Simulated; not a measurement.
# SrCo2As2: magnetic states, part 2 of 2

This session on SrCo2As2 sets out to see how the held total moment moves the results.

DFT PBE, scalar-relativistic, plane waves, PAW.

## 6. Held total moment: 3 μB

The input, input.yaml:

```yaml
crystal:
  lattice:
    - [-1.9907572976, 1.9907572976, 5.7243631815]
    - [1.9907572976, -1.9907572976, 5.7243631815]
    - [1.9907572976, 1.9907572976, -5.7243631815]
  atoms:
    - { symbol: Sr, position: [0.0, 0.0, 0.0] }
    - { symbol: Co, position: [0.75, 0.25, 0.5] }
    - { symbol: Co, position: [0.25, 0.75, 0.5] }
    - { symbol: As, position: [0.35135471, 0.35135471, 0.0] }
    - { symbol: As, position: [0.64864529, 0.64864529, 0.0] }
basis:
  ecutwfc: 420
kpoints:
  mp_grid: { grid: [12, 12, 12] }
hamiltonian:
  xc: pbe
scf:
  occupations: { method: gaussian, width: 0.1 }
  lower_state_search: "off"
output:
  forces: true
  stress: true
  eigenvalues: true
magnetization:
  spin_polarized: true
  initial_magnetization: 3.0
  spin_locking: { lock_magnetization: hard }
```

On the command line:

```
> dft run input.yaml --threads 1 --pin off --max-ram 2560MiB --backend cpu --events-out ev --progress --plain --runs-dir out
```

The log of the run, cut to the lines that bear on the results:

```text
Warning: output.stress: scf.convergence.dr2_threshold = 1e-7 eV (the SCF's general default) is looser than the 5e-10 eV advised for a printed stress (1e-10 eV for each atom of the cell: 5). What an SCF threshold leaves in a stress goes as its square root, and in the free energy as the [...]
Warning: RAYON_NUM_THREADS=1 ignored (pool sized by the plan → 1); use --threads N
[...]
Pseudopotentials: kind: paw
Pseudopotential: Sr, paw, valence charge 10, recommended cutoff 420 eV (normal), Sr.paw
Pseudopotential: Co, paw, valence charge 17, recommended cutoff 420 eV (normal), Co.paw
Pseudopotential: As, paw, valence charge 15, recommended cutoff 420 eV (normal), As.paw
Functional definition: PBE
[...]
Crystal: 5 atoms, lattice volume = 90.745 Å³
Basis set: ecut = 420 eV, 1807 PW (Γ), FFT grids on a1+a3, a2+a3, a3, exchange–correlation on 54×54×90 points (8 copies of the dense FFT grid, shifted against one another)
Bands: 47, of which v1, the nominal top of the filled ones, is band 37 counted from 1 (36 counted from 0)
[...]
Magnetization: 3.0000 μB (38.5000 up, 35.5000 down)
Absolute magnetization: 3.0421 μB (∫|ρ↑−ρ↓|, with the PAW one-centre terms)
Spin contamination: 0.0344 ħ² per cell (⟨S²⟩ above its minimum at these occupations)
Per-site moments (μB) at R_I (Å): [(0.0780717405707284, 1.3570152833798828), (1.203290855541634, 0.9505061442373718), (1.2032908555416344, 0.9505061442373718), (0.05635430677968627, 0.9505061442373719), (0.05635430677968633, 0.9505061442373718)]
Free energy (F): -23511.405534 eV
[...]
E sigma→0 (E₀):  -23511.395302 eV
Entropy (-TS):   -0.020465 eV (-4.093 meV/atom)
Fermi energy:    12.891137 (↑ 13.284225, ↓ 12.498049) eV
[...]
--- Forces (eV/Å), atoms counted from 1 ---
  atom   1  Sr     0.00000000     0.00000000     0.00000000
  atom   2  Co     0.00000000     0.00000000     0.00000000
  atom   3  Co     0.00000000     0.00000000     0.00000000
  atom   4  As     0.00000000    -0.00000000     0.80619519
  atom   5  As    -0.00000000    -0.00000000    -0.80619519
[...]
--- Stress (GPa, compression-positive) ---
        5.349773       0.000000       0.000000
        0.000000       5.349773       0.000000
        0.000000       0.000000       2.346628
  P = ⅓ Tr σ = 4.3487 GPa (43.487 kbar)
--- Band table (eV; the first three rows and the last of 326) ---
[...]
```

It took 2.2 min on 1 thread of Arm Neoverse V2, shared host; peak memory 1 GiB.

Result: -4702.2791 eV/atom at zero smearing, pressure 4.35 GPa, largest force 0.806 eV/Å and no gap on the mesh. Site moments in spheres: Sr +0.08, Co +1.20 (×2), As +0.06 (×2) μB; cell moment 3.00 μB.

## 7. Held total moment set to 6 μB

Edit input.yaml of step 6 so:

```diff
@@ -26,3 +26,3 @@
   spin_polarized: true
-  initial_magnetization: 3.0
+  initial_magnetization: 6.0
   spin_locking: { lock_magnetization: hard }
```

On the command line:

```
> dft run input.yaml --threads 1 --pin off --max-ram 2560MiB --backend cpu --events-out ev --progress --plain --runs-dir out
```

The log of the run, cut to the lines that bear on the results:

```text
Warning: output.stress: scf.convergence.dr2_threshold = 1e-7 eV (the SCF's general default) is looser than the 5e-10 eV advised for a printed stress (1e-10 eV for each atom of the cell: 5). What an SCF threshold leaves in a stress goes as its square root, and in the free energy as the [...]
Warning: RAYON_NUM_THREADS=1 ignored (pool sized by the plan → 1); use --threads N
[...]
Pseudopotentials: kind: paw
Pseudopotential: Sr, paw, valence charge 10, recommended cutoff 420 eV (normal), Sr.paw
Pseudopotential: Co, paw, valence charge 17, recommended cutoff 420 eV (normal), Co.paw
Pseudopotential: As, paw, valence charge 15, recommended cutoff 420 eV (normal), As.paw
Functional definition: PBE
[...]
Crystal: 5 atoms, lattice volume = 90.745 Å³
Basis set: ecut = 420 eV, 1807 PW (Γ), FFT grids on a1+a3, a2+a3, a3, exchange–correlation on 54×54×90 points (8 copies of the dense FFT grid, shifted against one another)
Bands: 48, of which v1, the nominal top of the filled ones, is band 37 counted from 1 (36 counted from 0)
[...]
Magnetization: 6.0000 μB (40.0000 up, 34.0000 down)
Absolute magnetization: 6.0053 μB (∫|ρ↑−ρ↓|, with the PAW one-centre terms)
Spin contamination: 0.0318 ħ² per cell (⟨S²⟩ above its minimum at these occupations)
Per-site moments (μB) at R_I (Å): [(0.184437751795686, 1.3570152833798828), (2.057476248310241, 0.9505061442373718), (2.0574762483102416, 0.9505061442373718), (0.25011142656192453, 0.9505061442373719), (0.2501114265619243, 0.9505061442373718)]
Free energy (F): -23509.074833 eV
[...]
E sigma→0 (E₀):  -23509.063674 eV
Entropy (-TS):   -0.022319 eV (-4.464 meV/atom)
Fermi energy:    13.326252 (↑ 14.696716, ↓ 11.955788) eV
[...]
--- Forces (eV/Å), atoms counted from 1 ---
  atom   1  Sr     0.00000000     0.00000000    -0.00000000
  atom   2  Co     0.00000000     0.00000000     0.00000000
  atom   3  Co     0.00000000     0.00000000     0.00000000
  atom   4  As    -0.00000000    -0.00000000     2.21184565
  atom   5  As     0.00000000     0.00000000    -2.21184565
[...]
--- Stress (GPa, compression-positive) ---
       13.474720       0.000000       0.000000
        0.000000      13.474720      -0.000000
        0.000000      -0.000000      12.417872
  P = ⅓ Tr σ = 13.1224 GPa (131.224 kbar)
--- Band table (eV; the first three rows and the last of 326) ---
[...]
```

Run time: 86 s. Hardware: 1 thread of Arm Neoverse V2, shared host; peak memory 1 GiB.

This run gives -4701.8127 eV/atom at zero smearing, pressure 13.12 GPa, largest force 2.212 eV/Å and no gap on the mesh. Site moments in spheres: Sr +0.18, Co +2.06 (×2), As +0.25 (×2) μB; cell moment 6.00 μB.

## 8. Held total moment: 7 μB

Edit input.yaml of step 7 so:

```diff
@@ -26,3 +26,3 @@
   spin_polarized: true
-  initial_magnetization: 6.0
+  initial_magnetization: 7.0
   spin_locking: { lock_magnetization: hard }
```

On the command line:

```
> dft run input.yaml --threads 1 --pin off --max-ram 2560MiB --backend cpu --events-out ev --progress --plain --runs-dir out
```

The log of the run, cut to the lines that bear on the results:

```text
Warning: output.stress: scf.convergence.dr2_threshold = 1e-7 eV (the SCF's general default) is looser than the 5e-10 eV advised for a printed stress (1e-10 eV for each atom of the cell: 5). What an SCF threshold leaves in a stress goes as its square root, and in the free energy as the [...]
Warning: RAYON_NUM_THREADS=1 ignored (pool sized by the plan → 1); use --threads N
[...]
Pseudopotentials: kind: paw
Pseudopotential: Sr, paw, valence charge 10, recommended cutoff 420 eV (normal), Sr.paw
Pseudopotential: Co, paw, valence charge 17, recommended cutoff 420 eV (normal), Co.paw
Pseudopotential: As, paw, valence charge 15, recommended cutoff 420 eV (normal), As.paw
Functional definition: PBE
[...]
Crystal: 5 atoms, lattice volume = 90.745 Å³
Basis set: ecut = 420 eV, 1807 PW (Γ), FFT grids on a1+a3, a2+a3, a3, exchange–correlation on 54×54×90 points (8 copies of the dense FFT grid, shifted against one another)
Bands: 49, of which v1, the nominal top of the filled ones, is band 37 counted from 1 (36 counted from 0)
[...]
Magnetization: 7.0000 μB (40.5000 up, 33.5000 down)
Absolute magnetization: 7.0031 μB (∫|ρ↑−ρ↓|, with the PAW one-centre terms)
Spin contamination: 0.0269 ħ² per cell (⟨S²⟩ above its minimum at these occupations)
Per-site moments (μB) at R_I (Å): [(0.29416021150695704, 1.3570152833798828), (2.2434450466712357, 0.9505061442373718), (2.243445046671234, 0.9505061442373718), (0.31499052741157796, 0.9505061442373719), (0.3149905274115774, 0.9505061442373718)]
Free energy (F): -23507.377962 eV
[...]
E sigma→0 (E₀):  -23507.363803 eV
Entropy (-TS):   -0.028319 eV (-5.664 meV/atom)
Fermi energy:    13.602912 (↑ 15.585603, ↓ 11.620222) eV
[...]
--- Forces (eV/Å), atoms counted from 1 ---
  atom   1  Sr     0.00000000    -0.00000000     0.00000000
  atom   2  Co     0.00000000    -0.00000000     0.00000000
  atom   3  Co     0.00000000     0.00000000     0.00000000
  atom   4  As    -0.00000000     0.00000000     2.39344539
  atom   5  As    -0.00000000     0.00000000    -2.39344539
[...]
--- Stress (GPa, compression-positive) ---
       16.435830       0.000000       0.000000
        0.000000      16.435830      -0.000000
        0.000000      -0.000000      16.634923
  P = ⅓ Tr σ = 16.5022 GPa (165.022 kbar)
--- Band table (eV; the first three rows and the last of 326) ---
[...]
```

Run time: 1.8 min. Hardware: 1 thread of Arm Neoverse V2, shared host; peak memory 1.1 GiB.

Read-out: -4701.4728 eV/atom at zero smearing, pressure 16.50 GPa, largest force 2.393 eV/Å and no gap on the mesh. Site moments in spheres: Sr +0.29, Co +2.24 (×2), As +0.31 (×2) μB; cell moment 7.00 μB.

## 9. Held total moment: 8 μB

Edit input.yaml of step 8 so:

```diff
@@ -26,3 +26,3 @@
   spin_polarized: true
-  initial_magnetization: 7.0
+  initial_magnetization: 8.0
   spin_locking: { lock_magnetization: hard }
```

On the command line:

```
> dft run input.yaml --threads 1 --pin off --max-ram 2560MiB --backend cpu --events-out ev --progress --plain --runs-dir out
```

The log of the run, cut to the lines that bear on the results:

```text
[...]
SCF converged after 13 iterations
Stability checked in part: among states of this total moment the steps that led to this state did not find it unstable. No probe was made; neither looks for a lower state of another moment (fixed_total_moment; see scf.lower_state_search)
an eigenvalue changed by more than its tolerance at an iteration that met the thresholds in force, so the SCF went on 1 time: the last check found none over its tolerance
Magnetization: 8.0000 μB (41.0000 up, 33.0000 down)
Absolute magnetization: 8.0022 μB (∫|ρ↑−ρ↓|, with the PAW one-centre terms)
Spin contamination: 0.0223 ħ² per cell (⟨S²⟩ above its minimum at these occupations)
Per-site moments (μB) at R_I (Å): [(0.3971565084405887, 1.3570152833798828), (2.4152368043533627, 0.9505061442373718), (2.4152368043533623, 0.9505061442373718), (0.37631791076845406, 0.9505061442373719), (0.3763179107684538, 0.9505061442373718)]
Free energy (F): -23505.196430 eV
[...]
E sigma→0 (E₀):  -23505.182853 eV
Entropy (-TS):   -0.027154 eV (-5.431 meV/atom)
Fermi energy:    13.594570 (↑ 15.955338, ↓ 11.233803) eV
[...]
--- Forces (eV/Å), atoms counted from 1 ---
  atom   1  Sr     0.00000000    -0.00000000     0.00000000
  atom   2  Co    -0.00000000     0.00000000     0.00000000
  atom   3  Co    -0.00000000     0.00000000     0.00000000
  atom   4  As     0.00000000    -0.00000000     2.55049919
  atom   5  As     0.00000000    -0.00000000    -2.55049919
[...]
--- Stress (GPa, compression-positive) ---
       20.729028       0.000000       0.000000
        0.000000      20.729028       0.000000
        0.000000       0.000000      20.188742
  P = ⅓ Tr σ = 20.5489 GPa (205.489 kbar)
--- Band table (eV; the first three rows and the last of 326) ---
[...]
```

Wall time 1.9 min (1 thread of Arm Neoverse V2, shared host); peak memory 1.1 GiB.

Result: -4701.0366 eV/atom at zero smearing, pressure 20.55 GPa, largest force 2.550 eV/Å and no gap on the mesh. Site moments in spheres: Sr +0.40, Co +2.42 (×2), As +0.38 (×2) μB; cell moment 8.00 μB.

## 10. The sweep of the held total moment side by side

The total moment of the cell is held at each value, at fixed atoms.

```csv
held moment (μB/cell),energy above the lowest (meV/atom),pressure (GPa)
0.00,17.2,1.8
1.00,0.00,2.1
2.00,17.8,2.8
3.00,80.4,4.3
6.00,547,13.1
7.00,887,16.5
8.00,1323,20.5
```

## 11. What came out

This closing draws on all 2 parts.

| quantity | value |
| --- | --- |
| held moment of lowest energy | 1.00 μB/cell |

What this shows: The energy is lowest at 1.00 μB per cell on this grid, 17.2 meV/atom under the state without net moment. The pressure climbs by 18.7 GPa from the first to the last point: a larger moment wants a larger cell. The listed cell is far from this method's equilibrium (2.1 GPa, forces up to 0.55 eV/Å), so its values are not those of the relaxed crystal.
